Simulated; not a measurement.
# Fe: one candidate structure, part 2 of 3

Aim: relax Fe from this start, structure listed in a database for this formula (Fmmm, No. 69), and see where it ends.

DFT PBEsol, scalar-relativistic, plane waves, PAW. The steps go on from the part before.

**3. A loose first relaxation (candidate A)**

input.yaml reads:

```yaml
crystal:
  lattice:
    - [0.0, 1.9417396906, 1.9651051623]
    - [1.4984397099, 0.0, 1.9651051623]
    - [1.4984397099, 1.9417396906, 0.0]
  atoms:
    - { symbol: Fe, position: [0.0, 0.0, 0.0], spin: 2.52 }
basis:
  ecutwfc: 420
kpoints:
  mp_grid: { grid: [8, 8, 8] }
hamiltonian:
  xc: pbesol
scf:
  occupations: { method: gaussian, width: 0.1 }
  lower_state_search: "off"
output:
  forces: true
  stress: true
  eigenvalues: true
  populations: true
magnetization:
  spin_polarized: true
relax:
  adjacent_minimum: "off"
  f_tol: 0.04
  max_steps: 70
  cell: { stress_tol: 0.4 }
```

Standard output:

```text
Warning: RAYON_NUM_THREADS=1 ignored (pool sized by the plan → 1); use --threads N
Engine: dft, x86_64-unknown-linux-gnu
Pseudopotentials: kind: paw
Pseudopotential: Fe, paw, valence charge 16, recommended cutoff 420 eV (normal), Fe.paw
Functional definition: PBEsol
  exchange = pbesol_x
  correlation = pbesol_c
Crystal: 1 atoms, lattice volume = 11.435 Å³
Basis set: ecut = 420 eV, 221 PW (Γ), exchange–correlation on 40×36×36 points (8 copies of the dense FFT grid, shifted against one another)
Bands: 14, of which v1, the nominal top of the filled ones, is band 8 counted from 1 (7 counted from 0)
Symmetry: 8 space group operations
Space group: Fmmm (ITA 69), of the structure as read, at distance tolerance 2.3e-5 Å
Magnetic group: BNS 69.521 (UNI 619), of the structure as read, at distance tolerance 2.3e-5 Å
k-points: 95 of 512
Non-local potential: Fe, projectors of the file, l = 0: 3, l = 1: 2, l = 2: 3, l = 3: 1
PAW form: soft (Blöchl's): semilocal exchange-correlation on the pseudo side does not see the compensation charge
PAW frozen core: Fe, regenerated for the run's functional, and the local potential with it (the file was generated under x = pbe(κ = 0.804, μ = 0.2195149727645171), c = pbe(β = 0.06672455060314922))
PAW one-centre angular grid: Fe, 590 points (default); XC on 64 Gauss nodes
Initial density: superposition of atomic densities (chi_scale 0.1, normalization cell)
Starting moments: Σ|m| = 2.52 μB on 1 of 1 site
Initial wavefunctions: pseudopotential atomic-orbital guess
Functional: x = pbesol(κ = 0.804, μ = 0.12345679012345678), c = pbesol(β = 0.046)
SCF iter   1: F=—  HF=-4448.761708 eV  |F-HF|=—  |Δ(HF+E_count)|=         —  Δρ=5.08e-2 (↑4.69e-2 ↓5.08e-2)  dr2=5.33e-1  dr2_m=5.00e-2  M=2.266 μB ∫|m|=2.278 μB  β_m=0.30  ethr=3.10e-3  ⟨swp⟩=4.8  Hψ=12801  notcnv=0
preconditioner: auto → none  [metal: Δε(μ)=0.003 eV  Ē_g=14.705 eV  σ=0.100 eV  W_gap=0.02  n_scr=0 (ndim 8)  ℏωp=31.1 eV  f_vac=0.000  D(μ)=1.48/eV (n_scr^D=18)]
SCF iter   2: F=—  HF=-4448.727562 eV  |F-HF|=—  |Δ(HF+E_count)|=   3.41e-2  Δρ=2.09e-2 (↑1.80e-2 ↓2.09e-2)  dr2=5.57e-3  dr2_m=3.56e-2  M=2.322 μB ∫|m|=2.347 μB  β_m=1.00  ethr=3.10e-3  ⟨swp⟩=2.0  Hψ=5065  notcnv=0  defer=234
SCF iter   3: F=—  HF=-4448.763424 eV  |F-HF|=—  |Δ(HF+E_count)|=   3.59e-2  Δρ=8.89e-3 (↑5.40e-3 ↓8.89e-3)  dr2=7.86e-3  dr2_m=1.21e-3  M=2.266 μB ∫|m|=2.342 μB  β_m=0.30  ethr=3.48e-5  ⟨swp⟩=2.0  Hψ=4986  notcnv=0  defer=234
SCF iter   4: F=—  HF=-4448.776528 eV  |F-HF|=—  |Δ(HF+E_count)|=   1.31e-2  Δρ=6.23e-3 (↑6.23e-3 ↓2.29e-3)  dr2=2.74e-3  dr2_m=1.35e-3  M=2.266 μB ∫|m|=2.350 μB  β_m=1.00  ethr=3.48e-5  ⟨swp⟩=2.0  Hψ=4506  notcnv=0  defer=235
SCF iter   5: F=—  HF=-4448.785686 eV  |F-HF|=—  |Δ(HF+E_count)|=   9.16e-3  Δρ=1.74e-3 (↑1.74e-3 ↓8.33e-4)  dr2=2.83e-4  dr2_m=1.01e-4  M=2.257 μB ∫|m|=2.353 μB  β_m=1.00  ethr=1.72e-5  ⟨swp⟩=1.5  Hψ=2686  notcnv=0  defer=235
SCF iter   6: F=—  HF=-4448.791472 eV  |F-HF|=—  |Δ(HF+E_count)|=   5.79e-3  Δρ=6.79e-4 (↑6.79e-4 ↓2.58e-4)  dr2=2.29e-5  dr2_m=1.45e-5  M=2.254 μB ∫|m|=2.353 μB  β_m=0.30  ethr=1.77e-6  ⟨swp⟩=2.0  Hψ=3130  notcnv=0  defer=235
Mixer restart at iter 6: flushing history
spin-set hold released at iteration 6 (site moments contracting): the magnetisation degrees of freedom join the quasi-Newton model from the next iteration; the mixer history was flushed
SCF iter   7: F=—  HF=-4448.794721 eV  |F-HF|=—  |Δ(HF+E_count)|=   3.25e-3  Δρ=6.30e-4 (↑6.30e-4 ↓3.20e-4)  dr2=1.36e-5  dr2_m=1.91e-5  M=2.254 μB ∫|m|=2.355 μB  β_m=0.65  ethr=1.43e-7  ⟨swp⟩=2.0  Hψ=3935  notcnv=0  defer=235
SCF iter   8: F=—  HF=-4448.798081 eV  |F-HF|=—  |Δ(HF+E_count)|=   3.36e-3  Δρ=4.69e-4 (↑3.24e-4 ↓4.69e-4)  dr2=3.09e-5  dr2_m=5.63e-6  M=2.253 μB ∫|m|=2.357 μB  β_m=0.70  ethr=8.51e-8  ⟨swp⟩=2.1  Hψ=3980  notcnv=0  defer=235
SCF iter   9: F=—  HF=-4448.798093 eV  |F-HF|=—  |Δ(HF+E_count)|=   1.22e-5  Δρ=6.17e-4 (↑6.17e-4 ↓2.57e-4)  dr2=4.95e-5  dr2_m=5.01e-6  M=2.254 μB ∫|m|=2.358 μB  β_m=0.70  ethr=8.51e-8  ⟨swp⟩=2.0  Hψ=4021  notcnv=0  defer=235
SCF iter  10: F=—  HF=-4448.798082 eV  |F-HF|=—  |Δ(HF+E_count)|=   1.10e-5  Δρ=6.30e-5 (↑5.23e-5 ↓6.30e-5)  dr2=1.95e-7  dr2_m=2.70e-7  M=2.253 μB ∫|m|=2.357 μB  β_m=0.85  ethr=8.51e-8  ⟨swp⟩=2.2  Hψ=3780  notcnv=0  defer=235
iter 11 did not close the SCF: its close was put off for a magnetic moment that had not settled (scf_convergence_deferred on its scf_iter line)
SCF iter  11: F=-4448.798082 eV  HF=-4448.798082 eV  |F-HF|=1.05e-8  |Δ(HF+E_count)|=   3.34e-7  Δρ=2.30e-5 (↑2.30e-5 ↓1.68e-5)  dr2=5.85e-9  dr2_m=4.00e-8  M=2.253 μB ∫|m|=2.357 μB  β_m=0.93  ethr=6.25e-10  ⟨swp⟩=7.5  Hψ=12206  notcnv=0
SCF iter  12: F=-4448.798082 eV  HF=-4448.798083 eV  |F-HF|=2.22e-8  |Δ(HF+E_count)|=   3.24e-8  Δρ=1.97e-5 (↑1.97e-5 ↓4.85e-6)  dr2=2.35e-8  dr2_m=1.25e-8  M=2.253 μB ∫|m|=2.357 μB  ethr=3.66e-11  ⟨swp⟩=1.8  Hψ=7530  notcnv=0
SCF 1 converged in 12 iterations: F = -4448.798082 eV  dr2 = 2.35e-8
relax step   1: F+E_penalty+E_count = -4448.79808249 eV  Δ(F+E_penalty+E_count) = +0.000e0 eV  max|allowed force component| = 0.000e0 eV/Å  Δτ_max = 0.0000 Å  P = -8.495 GPa  Ω = 11.435 Å³  (12 SCF iters, dr2 threshold 1.00e-7 eV, accepted)
Crystal: 1 atoms, lattice volume = 11.143 Å³
Basis set: ecut = 420 eV, 217 PW (Γ), exchange–correlation on 40×36×36 points (8 copies of the dense FFT grid, shifted against one another)
Initial density: handed on by an earlier stage of this run
Starting moments: Σ|m| = 2.52 μB on 1 of 1 site; this step starts from the density that it was given
Initial wavefunctions: those handed on with the density
iter 1 solved again at ethr=2.11e-5 eV; its pass at ethr=3.10e-3 eV (dr2=3.38e-3 eV) is discarded
SCF iter   1: F=—  HF=-4448.818882 eV  |F-HF|=—  |Δ(HF+E_count)|=         —  Δρ=8.14e-3 (↑8.14e-3 ↓3.48e-3)  dr2=3.29e-3  dr2_m=2.86e-3  M=2.212 μB ∫|m|=2.312 μB  β_m=0.30  ethr=2.11e-5  ⟨swp⟩=1.3  Hψ=19264  notcnv=0
preconditioner: auto → none  [metal: Δε(μ)=0.003 eV  Ē_g=15.197 eV  σ=0.100 eV  W_gap=0.02  n_scr=0 (ndim 8)  ℏωp=31.5 eV  f_vac=0.000  D(μ)=1.50/eV (n_scr^D=18)]
SCF iter   2: F=—  HF=-4448.818587 eV  |F-HF|=—  |Δ(HF+E_count)|=   2.95e-4  Δρ=4.20e-3 (↑3.27e-3 ↓4.20e-3)  dr2=9.02e-5  dr2_m=1.39e-3  M=2.210 μB ∫|m|=2.311 μB  β_m=0.38  ethr=2.06e-5  ⟨swp⟩=2.6  Hψ=3613  notcnv=0
SCF iter   3: F=—  HF=-4448.818942 eV  |F-HF|=—  |Δ(HF+E_count)|=   3.55e-4  Δρ=3.99e-3 (↑3.99e-3 ↓3.05e-3)  dr2=1.45e-4  dr2_m=1.23e-3  M=2.200 μB ∫|m|=2.301 μB  β_m=0.11  ethr=5.64e-7  ⟨swp⟩=2.0  Hψ=4013  notcnv=0
SCF iter   4: F=—  HF=-4448.819115 eV  |F-HF|=—  |Δ(HF+E_count)|=   1.73e-4  Δρ=3.13e-3 (↑2.60e-3 ↓3.13e-3)  dr2=2.52e-5  dr2_m=8.29e-4  M=2.194 μB ∫|m|=2.296 μB  β_m=0.21  ethr=5.64e-7  ⟨swp⟩=2.6  Hψ=3923  notcnv=0
SCF iter   5: F=—  HF=-4448.819565 eV  |F-HF|=—  |Δ(HF+E_count)|=   4.49e-4  Δρ=2.15e-3 (↑1.88e-3 ↓2.15e-3)  dr2=7.83e-6  dr2_m=4.11e-4  M=2.170 μB ∫|m|=2.271 μB  β_m=0.37  ethr=1.57e-7  ⟨swp⟩=2.0  Hψ=4165  notcnv=0
SCF iter   6: F=—  HF=-4448.819939 eV  |F-HF|=—  |Δ(HF+E_count)|=   3.75e-4  Δρ=1.25e-3 (↑1.25e-3 ↓1.02e-3)  dr2=8.02e-6  dr2_m=1.28e-4  M=2.126 μB ∫|m|=2.228 μB  β_m=0.80  ethr=4.90e-8  ⟨swp⟩=2.1  Hψ=4233  notcnv=0
SCF iter   7: F=—  HF=-4448.820096 eV  |F-HF|=—  |Δ(HF+E_count)|=   1.56e-4  Δρ=9.44e-4 (↑9.44e-4 ↓2.55e-4)  dr2=4.65e-5  dr2_m=3.11e-5  M=2.093 μB ∫|m|=2.194 μB  β_m=0.90  ethr=4.90e-8  ⟨swp⟩=2.0  Hψ=4199  notcnv=0
SCF iter   8: F=—  HF=-4448.820102 eV  |F-HF|=—  |Δ(HF+E_count)|=   6.63e-6  Δρ=2.64e-4 (↑1.91e-4 ↓2.64e-4)  dr2=1.87e-6  dr2_m=3.86e-6  M=2.075 μB ∫|m|=2.175 μB  β_m=0.81  ethr=4.90e-8  ⟨swp⟩=2.0  Hψ=4208  notcnv=0
SCF iter   9: F=—  HF=-4448.820106 eV  |F-HF|=—  |Δ(HF+E_count)|=   3.92e-6  Δρ=3.74e-5 (↑3.74e-5 ↓3.12e-5)  dr2=3.28e-8  dr2_m=1.07e-7  M=2.081 μB ∫|m|=2.181 μB  β_m=0.90  ethr=6.25e-10  ⟨swp⟩=4.5  Hψ=14476  notcnv=0
iter 10 did not close the SCF: its close was put off for a magnetic moment that had not settled (scf_convergence_deferred on its scf_iter line)
SCF iter  10: F=-4448.820106 eV  HF=-4448.820106 eV  |F-HF|=9.06e-9  |Δ(HF+E_count)|=   1.39e-7  Δρ=1.85e-5 (↑1.40e-5 ↓1.85e-5)  dr2=3.83e-9  dr2_m=2.43e-8  M=2.081 μB ∫|m|=2.181 μB  β_m=0.95  ethr=2.05e-10  ⟨swp⟩=4.8  Hψ=10826  notcnv=0
SCF iter  11: F=-4448.820106 eV  HF=-4448.820106 eV  |F-HF|=1.90e-10  |Δ(HF+E_count)|=   3.63e-8  Δρ=1.62e-6 (↑1.62e-6 ↓1.61e-6)  dr2=3.22e-10  dr2_m=1.39e-10  M=2.082 μB ∫|m|=2.182 μB  ethr=2.39e-11  ⟨swp⟩=2.0  Hψ=8852  notcnv=0
SCF 2 converged in 11 iterations: F = -4448.820106 eV  dr2 = 3.22e-10
relax step   2: F+E_penalty+E_count = -4448.82010637 eV  Δ(F+E_penalty+E_count) = -2.202e-2 eV  max|allowed force component| = 0.000e0 eV/Å  Δτ_max = 0.0000 Å  P = -6.545 GPa  Ω = 11.143 Å³  energy of the carried Pulay correction = +1.842e-4 eV  (11 SCF iters, dr2 threshold 1.00e-7 eV, accepted)
Crystal: 1 atoms, lattice volume = 10.470 Å³
Basis set: ecut = 420 eV, 201 PW (Γ), exchange–correlation on 40×36×36 points (8 copies of the dense FFT grid, shifted against one another)
iter 1 solved again at ethr=1.06e-4 eV; its pass at ethr=3.10e-3 eV (dr2=1.69e-2 eV) is discarded
SCF iter   1: F=—  HF=-4448.833171 eV  |F-HF|=—  |Δ(HF+E_count)|=         —  Δρ=1.92e-2 (↑1.92e-2 ↓7.43e-3)  dr2=1.68e-2  dr2_m=1.45e-2  M=2.000 μB ∫|m|=2.086 μB  β_m=0.30  ethr=1.06e-4  ⟨swp⟩=1.5  Hψ=20683  notcnv=0
preconditioner: auto → none  [metal: Δε(μ)=0.038 eV  Ē_g=15.884 eV  σ=0.100 eV  W_gap=0.21  n_scr=0 (ndim 8)  ℏωp=32.5 eV  f_vac=0.000  D(μ)=1.27/eV (n_scr^D=18)]
SCF iter   2: F=—  HF=-4448.831014 eV  |F-HF|=—  |Δ(HF+E_count)|=   2.16e-3  Δρ=8.79e-3 (↑7.52e-3 ↓8.79e-3)  dr2=2.60e-4  dr2_m=6.25e-3  M=2.000 μB ∫|m|=2.088 μB  β_m=0.37  ethr=1.05e-4  ⟨swp⟩=2.5  Hψ=4400  notcnv=0
SCF iter   3: F=—  HF=-4448.832252 eV  |F-HF|=—  |Δ(HF+E_count)|=   1.24e-3  Δρ=5.71e-3 (↑5.71e-3 ↓4.23e-3)  dr2=3.68e-4  dr2_m=2.30e-3  M=2.000 μB ∫|m|=2.086 μB  β_m=0.52  ethr=1.63e-6  ⟨swp⟩=2.3  Hψ=4512  notcnv=0
SCF iter   4: F=—  HF=-4448.832928 eV  |F-HF|=—  |Δ(HF+E_count)|=   6.76e-4  Δρ=5.24e-4 (↑3.25e-4 ↓5.24e-4)  dr2=1.77e-5  dr2_m=1.27e-5  M=2.000 μB ∫|m|=2.085 μB  β_m=0.74  ethr=1.63e-6  ⟨swp⟩=2.0  Hψ=4155  notcnv=0
SCF iter   5: F=—  HF=-4448.832933 eV  |F-HF|=—  |Δ(HF+E_count)|=   4.99e-6  Δρ=9.63e-5 (↑8.59e-5 ↓9.63e-5)  dr2=1.65e-7  dr2_m=6.89e-7  M=2.000 μB ∫|m|=2.084 μB  β_m=0.87  ethr=1.11e-7  ⟨swp⟩=2.3  Hψ=3811  notcnv=0
SCF iter   6: F=—  HF=-4448.832934 eV  |F-HF|=—  |Δ(HF+E_count)|=   6.43e-7  Δρ=4.44e-5 (↑4.44e-5 ↓2.82e-5)  dr2=1.61e-7  dr2_m=6.99e-8  M=2.000 μB ∫|m|=2.084 μB  β_m=0.93  ethr=6.25e-10  ⟨swp⟩=7.0  Hψ=14861  notcnv=0
SCF iter   7: F=-4448.832934 eV  HF=-4448.832934 eV  |F-HF|=2.44e-9  |Δ(HF+E_count)|=   1.88e-8  Δρ=6.00e-6 (↑6.00e-6 ↓5.89e-6)  dr2=4.05e-9  dr2_m=1.62e-9  M=2.000 μB ∫|m|=2.084 μB  ethr=6.25e-10  ⟨swp⟩=3.1  Hψ=9848  notcnv=0
SCF 3 converged in 7 iterations: F = -4448.832934 eV  dr2 = 4.05e-9
relax step   3: F+E_penalty+E_count = -4448.83293355 eV  Δ(F+E_penalty+E_count) = -1.283e-2 eV  max|allowed force component| = 0.000e0 eV/Å  Δτ_max = 0.0000 Å  P = +7.579 GPa  Ω = 10.470 Å³  energy of the carried Pulay correction = +6.339e-4 eV  (7 SCF iters, dr2 threshold 1.00e-7 eV, accepted)
[... 10 lines left out ...]
relax step   4: F+E_penalty+E_count = -4448.83864033 eV  Δ(F+E_penalty+E_count) = -5.707e-3 eV  max|allowed force component| = 0.000e0 eV/Å  Δτ_max = 0.0000 Å  P = -1.850 GPa  Ω = 10.837 Å³  energy of the carried Pulay correction = +3.772e-4 eV  (6 SCF iters, dr2 threshold 1.00e-7 eV, accepted)
[... 10 lines left out ...]
relax step   5: F+E_penalty+E_count = -4448.83953864 eV  Δ(F+E_penalty+E_count) = -8.983e-4 eV  max|allowed force component| = 0.000e0 eV/Å  Δτ_max = 0.0000 Å  P = +0.282 GPa  Ω = 10.748 Å³  energy of the carried Pulay correction = +4.402e-4 eV  (6 SCF iters, dr2 threshold 1.00e-7 eV, accepted)
Initial wavefunctions: pseudopotential atomic-orbital guess (no wavefunctions were taken with the density)
iter 1 solved again at ethr=1.74e-8 eV; its pass at ethr=3.10e-3 eV (dr2=2.78e-6 eV) is discarded
SCF iter   1: F=—  HF=-4448.839078 eV  |F-HF|=—  |Δ(HF+E_count)|=         —  Δρ=6.72e-4 (↑6.72e-4 ↓3.47e-4)  dr2=2.45e-6  dr2_m=3.20e-6  M=2.000 μB ∫|m|=2.092 μB  β_m=0.30  ethr=1.74e-8  ⟨swp⟩=2.9  Hψ=20512  notcnv=0
preconditioner: auto → none  [metal: Δε(μ)=0.061 eV  Ē_g=15.600 eV  σ=0.100 eV  W_gap=0.33  n_scr=0 (ndim 8)  ℏωp=32.0 eV  f_vac=0.000  D(μ)=1.24/eV (n_scr^D=18)]
SCF iter   2: F=—  HF=-4448.839122 eV  |F-HF|=—  |Δ(HF+E_count)|=   4.44e-5  Δρ=4.71e-4 (↑4.71e-4 ↓2.43e-4)  dr2=1.34e-6  dr2_m=1.57e-6  M=2.000 μB ∫|m|=2.092 μB  β_m=0.63  ethr=1.53e-8  ⟨swp⟩=1.0  Hψ=2660  notcnv=0
SCF iter   3: F=—  HF=-4448.839167 eV  |F-HF|=—  |Δ(HF+E_count)|=   4.44e-5  Δρ=8.53e-5 (↑8.53e-5 ↓6.75e-5)  dr2=1.46e-6  dr2_m=1.11e-8  M=2.000 μB ∫|m|=2.092 μB  β_m=0.46  ethr=8.35e-9  ⟨swp⟩=2.4  Hψ=3565  notcnv=0
SCF iter   4: F=—  HF=-4448.839166 eV  |F-HF|=—  |Δ(HF+E_count)|=   2.88e-7  Δρ=6.94e-6 (↑6.70e-6 ↓6.94e-6)  dr2=3.01e-9  dr2_m=1.06e-9  M=2.000 μB ∫|m|=2.091 μB  β_m=0.64  ethr=8.35e-9  ⟨swp⟩=2.4  Hψ=3545  notcnv=0
SCF iter   5: F=-4448.839167 eV  HF=-4448.839167 eV  |F-HF|=3.15e-10  |Δ(HF+E_count)|=   2.90e-7  Δρ=1.81e-6 (↑1.81e-6 ↓1.73e-6)  dr2=6.48e-11  dr2_m=2.02e-10  M=2.000 μB ∫|m|=2.091 μB  ethr=4.00e-12  ⟨swp⟩=4.3  Hψ=8227  notcnv=0
SCF 6 converged in 5 iterations: F = -4448.839167 eV  dr2 = 6.48e-11
relax step   6: F+E_penalty+E_count = -4448.83916659 eV  Δ(F+E_penalty+E_count) = +3.721e-4 eV  max|allowed force component| = 0.000e0 eV/Å  Δτ_max = 0.0000 Å  P = +0.292 GPa  Ω = 10.748 Å³  stress off target by 3.66e-1 GPa  SCF on the basis re-selected at this cell (its energy is not comparable with the rows above)  (5 SCF iters)
basis re-selected at this cell: Δ(F+E_penalty+E_count) = +3.721e-4 eV, ΔP = +0.010 GPa vs the last step (what re-selecting the basis moved, of the pressure what is left beyond the Pulay correction that the steps carried, after the strain that the cell walked since its last selection, with what the two solves' SCF thresholds leave and, on support functions, any second-order correction that the steps lacked; it is no measure of the basis error at this ecutwfc). This SCF's stress stands 3.66e-1 GPa from its target on what of the cell is left free (relax.cell.stress_tol is 4.00e-1 GPa) and its largest allowed force component is 0.00e0 eV/Å (relax.f_tol is 4.00e-2 eV/Å): within both
SCF converged after 5 iterations
Magnetization: 2.0000 μB (9.0000 up, 7.0000 down)
Absolute magnetization: 2.0916 μB (∫|ρ↑−ρ↓|, with the PAW one-centre terms)
Spin contamination: 0.0254 ħ² per cell (⟨S²⟩ above its minimum at these occupations)
Per-site moments (μB) at R_I (Å): [(2.0329337081379957, 0.9932641967078828)]
Free energy (F): -4448.839167 eV
Harris-Foulkes:  -4448.839167 eV  (|F-HF|=3.15e-10)
Internal energy: -4448.832950 eV  (E = F + TS)
E sigma→0 (E₀):  -4448.836058 eV
Entropy (-TS):   -0.006216 eV (-6.216 meV/atom)
Fermi energy:    19.753149 eV
--- Per-component energies (eV) ---
  E_band       = -193.698809
  E_kinetic    = 352.612362
  E_local      = -1995.354038  (includes V_loc(G=0)·N_el)
  E_nonlocal   = 218.794699
  E_hartree    = 839.651924
  E_xc         = -117.830485
  E_vxc        = -152.380007  (∫ρ·V_xc dr)
  E_paw        = -1334.443530  (= ΣΔE_a)
  E_vpaw       = -296.676290  (= ΣTr[D̂ρ^β])
  E_aug_tail   = 0.000746  (compensation charges beyond the density's cutoff)
  E_ewald      = -2412.443829
  E_core_change = 0.179202  (= ΣΔE_core)
  E_smearing   = -0.006216  (= −TS)
  E_closure    = -0.000000  (closes the sum)
  Σ components = -4448.839167   (vs F -4448.839167, Δ=0.00e0)
--- Forces (eV/Å), atoms counted from 1 ---
  atom   1  Fe     0.00000000     0.00000000     0.00000000
  max |Σ_I F_I| component: 2.47e-31 eV/Å
--- Stress (GPa, compression-positive) ---
        0.153391       0.000000      -0.000000
        0.000000       0.366263       0.000000
       -0.000000       0.000000       0.356533
  P = ⅓ Tr σ = 0.2921 GPa (2.921 kbar)
--- Band table (eV; the first three rows and the last of 190) ---
  k-point 0 ↑: bands = ["-68.1018", "-33.9735", "-33.9728", "-33.9728", "10.7531", "17.3149", "17.3152", "17.3217", "18.6790", "18.6850", "44.4091", "44.4335", "44.4344", "50.3186"]
  k-point 1 ↑: bands = ["-68.0869", "-34.0493", "-33.9976", "-33.9732", "11.4191", "17.1292", "17.2771", "17.6919", "18.5231", "18.7003", "41.4475", "43.5537", "44.2820", "48.8177"]
  k-point 2 ↑: bands = ["-68.0507", "-34.2304", "-34.0572", "-33.9733", "13.1126", "16.6919", "17.1309", "18.4968", "18.6682", "18.7613", "35.9343", "41.0242", "44.0262", "44.7240"]
  k-point 94 ↓: bands = ["-65.5977", "-32.1697", "-31.7963", "-31.6139", "15.5940", "17.6460", "20.2442", "21.0820", "21.4958", "22.3270", "28.8461", "38.1958", "41.0262", "44.3812"]
--- Relaxed structure (5 steps of the walk, 5 accepted, 1 SCFs on fresh bases) ---
  F+E_penalty+E_count = -4448.83916659 eV   max|allowed force component| = 0.000e0 eV/Å   (the final SCF, on the basis selected at the relaxed cell)
  cell:  # Å, volume = 10.7476 Å³
    - [-1.2189612373058691e-33, 1.9653507365495213, 1.9654102050552966]
    - [1.391201811750389, 7.117348209242262e-33, 1.9654102050552966]
    - [1.391201811750389, 1.9653507365495213, 1.2317427575080088e-32]
  atoms:
    - { symbol: Fe, position: [0.0, 0.0, 0.0] }
--- Löwdin populations: 1 site ---
  site symbol       q [e]    m [muB]
     0     Fe     15.7883     2.0575
  spilling = 0.013232 (of n_electrons = 16.000000)
```

It took 9.7 s on 1 thread of an x86-64 CPU, shared host; peak memory 0.41 GiB.

Relaxation path:

```csv
step,E - E(step 1) (eV/cell),largest force component (eV/Å),pressure (GPa),volume (Å³)
1,0.0000,0.0000,-8.49,11.44
2,-0.0220,0.0000,-6.55,11.14
3,-0.0349,0.0000,7.58,10.47
4,-0.0406,0.0000,-1.85,10.84
5,-0.0415,0.0000,0.28,10.75
6,-0.0411,0.0000,0.29,10.75
```

Step 1 is the start. Step 6 repeats the geometry before it on a plane-wave basis chosen anew for that cell, so its energy need not be comparable with the rows above.

Lengths and angles in the start's conventional setting:

|  | before | after | change |
| --- | --- | --- | --- |
| a (Å) | 2.997 | 2.782 | -7.2 % |
| b (Å) | 3.883 | 3.931 | +1.2 % |
| c (Å) | 3.930 | 3.931 | 0.0 % |
| volume (Å³/atom) | 11.44 | 10.75 | -6.0 % |
| shortest distance (Å) | 2.453 | 2.408 | -1.8 % |
| space group (0.01 Å) | Fmmm | Im-3m | changed |

By site:

```
atom  moment in the atom's sphere (μB)  Löwdin electrons
 Fe1                              2.03             15.79
```

The Löwdin counts miss 0.21 of the 16 electrons, which the atomic orbitals do not span, so they are no charges.

(Part 2 of 3 ends here.)
